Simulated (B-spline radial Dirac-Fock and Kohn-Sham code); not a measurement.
# Am⁸³⁺: core levels and X-ray properties

What does theory give for Am⁸³⁺? The session works out its X-ray form factor and Compton profile, the binding energy of each subshell and how cheaper methods do for the levels.

The numbers are computed with B-spline radial Dirac-Fock and Kohn-Sham code (version 2): a free atom or ion on a radial basis; each step names its model.

**1. What is computed**

Americium as Am⁸³⁺, [Ne] 3s2.

```
nuclear charge     : 95
electrons          : 12
mass number        : 243
nuclear rms radius : 5.9048 fm
```

**2. X-ray scattering functions**

Model: Dirac-Fock average of configuration, finite nucleus; form factor of the spherical density, Waller-Hartree incoherent function, impulse-approximation Compton profiles.

Settings, as recorded:

```ini
task = scatter
Z = 95
charge = 83
configuration = 1s2 2s2 2p6 3s2
mass_number = 243
rms_radius = 5.9048  # fm
s = [0.0, 0.04, 0.05, 0.06, 0.08, 0.09, 0.12, 0.14, 0.18, 0.22, 0.27, 0.33, 0.4, 0.49, 0.61, 0.75, 0.92, 1.13, 1.39, 1.7, 2.09, 2.57, 3.17]  # 1/A
pz = [0, 0.1, 0.14, 0.21, 0.29, 0.42, 0.6, 0.86, 1.2, 1.8, 2.5, 3.6, 5.2, 7.4, 11.0, 15.0, 22.0, 31.0, 45.0, 64.0, 92.0]  # a.u.
photon_energy = [1000, 5000, 8047.8, 10000, 20000, 50000, 100000, 500000]  # eV
```

Results of the run (chosen fields of its result record, rounded):

```text
{
  "status": "converged",
  "form_factor [e]": [12.0, 11.999, 11.999, 11.998, 11.997, 11.996, 11.993, 11.991, 11.985, 11.977, 11.965, 11.948, 11.924, 11.887, 11.825, 11.738, 11.611, 11.424, 11.152, 10.78, 10.261, 9.5808, 8.7283],
  "incoherent": [7.0721e-11, 0.0012514, 0.0019552, 0.0028151, 0.0050033, 0.0063311, 0.011248, 0.015302, 0.025261, 0.037674, 0.056601, 0.08424, 0.12312, 0.18326, 0.28024, 0.41562, 0.60811, 0.88013, 1.2531, 1.723, 2.3115, 2.9846, 3.7247],
  "compton_total [1/a.u.]": [0.24472, 0.2447, 0.24469, 0.24465, 0.2446, 0.24447, 0.24422, 0.2437, 0.24274, 0.24032, 0.23639, 0.22812, 0.21271, 0.18878, 0.15394, 0.12884, 0.10137, 0.067476, 0.032329, 0.01431, 0.0058661],
  "shells": ["1s1/2", "2s1/2", "2p1/2", "2p3/2", "3s1/2"],
  "occupation": [2.0, 2.0, 2.0, 4.0, 2.0],
  "mean_momentum [a.u.]": [118.69, 42.836, 55.083, 43.646, 23.183],
  "r2 [bohr^2]": 0.064686,
  "r_inverse [1/bohr]": 515.69,
  "r1 [bohr]": 0.69053,
  "coherent [b]": [95.771, 95.181, 94.222, 93.39, 86.932, 60.275, 31.773, 2.7103],
  "incoherent_cross_section [b]": [0.0016827, 0.040712, 0.10191, 0.1533, 0.51397, 1.5921, 2.5918, 2.9773]
}
```

Form factor and incoherent function, every second point:

| s (1/Å) | f (e) | f / N | S(s) |
| --- | --- | --- | --- |
| 0 | 12.00 | 1.000 | 0 |
| 0.0500 | 12.00 | 1.000 | 0.001955 |
| 0.0800 | 12.00 | 1.000 | 0.005003 |
| 0.120 | 11.99 | 0.999 | 0.01125 |
| 0.180 | 11.98 | 0.999 | 0.02526 |
| 0.270 | 11.97 | 0.997 | 0.05660 |
| 0.400 | 11.92 | 0.994 | 0.1231 |
| 0.610 | 11.83 | 0.985 | 0.2802 |
| 0.920 | 11.61 | 0.968 | 0.6081 |
| 1.39 | 11.15 | 0.929 | 1.253 |
| 2.09 | 10.26 | 0.855 | 2.311 |
| 3.17 | 8.728 | 0.727 | 3.725 |

**3. Binding energies**

Model: Dirac-Fock average of configuration, Delta-SCF, finite nucleus, first-order Breit with its frequency dependence, self-energy and vacuum polarisation.

The run's settings:

```ini
task = binding
```

Results of the run (chosen fields of its result record, rounded):

```text
{
  "status": "converged",
  "shells": ["K", "L1", "L2", "L3", "M1"],
  "total_energy_parts [Ha]": [-20559.8171, 34.4825934, -2.9098674, -0.906782584, 38.0398027, -9.55743097],
  "koopmans [eV]": [134470.0, 32074.6, 31319.7, 26692.7, 13032.8],
  "dirac_coulomb [eV]": [134438.0, 32070.1, 31312.3, 26688.3, 13032.5],
  "gaunt [eV]": [-565.93, -67.8039, -115.674, -68.8765, -18.4247],
  "retardation [eV]": [36.8284, 5.73341, 9.74218, 10.2291, 2.33639],
  "breit_frequency [eV]": [11.8442, -0.991248, -0.732546, 6.63148, -0.263762],
  "self_energy [eV]": [-390.941, -67.4556, -7.78075, -7.06089, -18.4952],
  "vacuum_polarisation [eV]": [102.189, 17.0057, 2.3393, -0.40311, 4.6387],
  "binding [eV]": [133632.0, 31956.6, 31200.2, 26628.8, 13002.3],
  "mean_radius [bohr]": [0.0130032, 0.0530629, 0.0428055, 0.0530149, 0.130365]
}
```

total_energy_parts: Dirac-Coulomb, Gaunt, retardation, frequency dependence, self-energy, vacuum polarisation. 

Each level as Koopmans' value plus corrections (eV):

| level | -ε | relaxation | Breit | QED | binding |
| --- | --- | --- | --- | --- | --- |
| K | 134470.0 | -32.06 | -517.26 | -288.75 | 133631.9 |
| L1 | 32074.6 | -4.52 | -63.06 | -50.45 | 31956.6 |
| L2 | 31319.7 | -7.42 | -106.66 | -5.44 | 31200.2 |
| L3 | 26692.7 | -4.48 | -52.02 | -7.46 | 26628.8 |
| M1 | 13032.8 | -0.30 | -16.35 | -13.86 | 13002.3 |

**4. Dirac LDA, for comparison**

Model: Dirac-Kohn-Sham LDA (Slater exchange, VWN correlation), finite nucleus, spherical and without spin polarisation.

The run's settings:

```ini
task = binding-ladder
method = lda,vwn
relativity = dirac
```

Results of the run (chosen fields of its result record, rounded):

```text
{
  "status": "converged",
  "shells": ["K", "L1", "L2", "L3", "M1"],
  "minus_eigenvalue [eV]": [133558.0, 31740.7, 31086.5, 26467.5, 12964.7],
  "delta_scf [eV]": [134446.0, 31960.4, 31361.4, 26688.4, 13051.0],
  "total_energy [Ha]": -20551.5208,
  "dirac_fock_binding [eV]": [133632.0, 31956.6, 31200.2, 26628.8, 13002.3]
}
```

Beside the Dirac-Fock ΔSCF result with Breit and QED, in eV:

| level | -ε | miss | ΔSCF | miss | Dirac-Fock |
| --- | --- | --- | --- | --- | --- |
| K | 133558.4 | -73.5 | 134445.5 | +813.6 | 133631.9 |
| L1 | 31740.7 | -215.9 | 31960.4 | +3.8 | 31956.6 |
| L2 | 31086.5 | -113.7 | 31361.4 | +161.2 | 31200.2 |
| L3 | 26467.5 | -161.3 | 26688.4 | +59.6 | 26628.8 |
| M1 | 12964.7 | -37.6 | 13051.0 | +48.7 | 13002.3 |

**5. non-relativistic HF, for comparison**

Model: non-relativistic Hartree-Fock, average of configuration, point nucleus.

Recorded inputs:

```ini
task = binding-ladder
method = hf
relativity = nr
```

Results of the run (chosen fields of its result record, rounded):

```text
{
  "status": "converged",
  "shells": ["1s", "2s", "2p", "3s"],
  "minus_eigenvalue [eV]": [116228.0, 26699.8, 26178.0, 11320.4],
  "delta_scf [eV]": [116207.0, 26696.9, 26173.9, 11320.2],
  "total_energy [Ha]": -18070.2342
}
```

Beside the Dirac-Fock ΔSCF result with Breit and QED, in eV:

| level | -ε | miss | ΔSCF | miss | Dirac-Fock |
| --- | --- | --- | --- | --- | --- |
| 1s | 116227.6 | -17404.3 | 116207.3 | -17424.6 | 133631.9 |
| 2s | 26699.8 | -5256.8 | 26696.9 | -5259.7 | 31956.6 |
| 2p | 26178.0 | -1974.6 | 26173.9 | -1978.7 | 28152.6 |
| 3s | 11320.4 | -1681.9 | 11320.2 | -1682.1 | 13002.3 |

Spin-orbit partners are averaged with weights 2j + 1.

**6. Cost and miss by method**

| method | level | eigenvalue miss (%) | ΔSCF miss (%) | time |
| --- | --- | --- | --- | --- |
| Dirac LDA | K | -0.05 | +0.61 | 0.49 s |
| non-relativistic HF | 1s | -13.02 | -13.04 | 0.07 s |
| Dirac-Fock + Breit + QED | all | - | reference | 0.73 s |

Times cover the ground state and all hole states of a step, on one thread of a shared host; states solved in an earlier step are reused, and a first call can include compiling.

**7. Summary of results**

```
                                  quantity                   value
          rms radius of the electron cloud             0.0734 bohr
                   Compton profile at zero           0.2447 1/a.u.
              deepest level listed, K (1s)             133631.9 eV
                      least bound, M1 (3s)              13002.3 eV
     ionisation energy, NIST (theoretical)              13000.0 eV
           Dirac LDA, K: eigenvalue / ΔSCF  133558.4 / 134445.5 eV
non-relativistic HF, 1s: eigenvalue / ΔSCF  116227.6 / 116207.3 eV
```

The cloud is so compact that f stays above half of 12 out to s = 3.17 1/Å. Incoherent scattering outweighs coherent from 500 keV on, among the energies asked. The K (1s) level lies 32.1 eV under Koopmans' value by relaxation alone; Breit gives -517.26 and QED -288.75 eV. NIST's ionisation energy differs by -2.31 eV from the least binding energy, within its stated uncertainty. Dirac LDA misses the K level by -0.1 % with its eigenvalue and by +0.6 % with ΔSCF. Breit and QED terms, which only the reference holds, shift this level by tenths of a per cent, so the eigenvalue's nearness can be cancellation. Non-relativistic HF misses the 1s level by -13.0 % with its eigenvalue and by -13.0 % with ΔSCF, as relativity is missing. The Hartree-Fock and Dirac-Fock values hold no electron correlation.
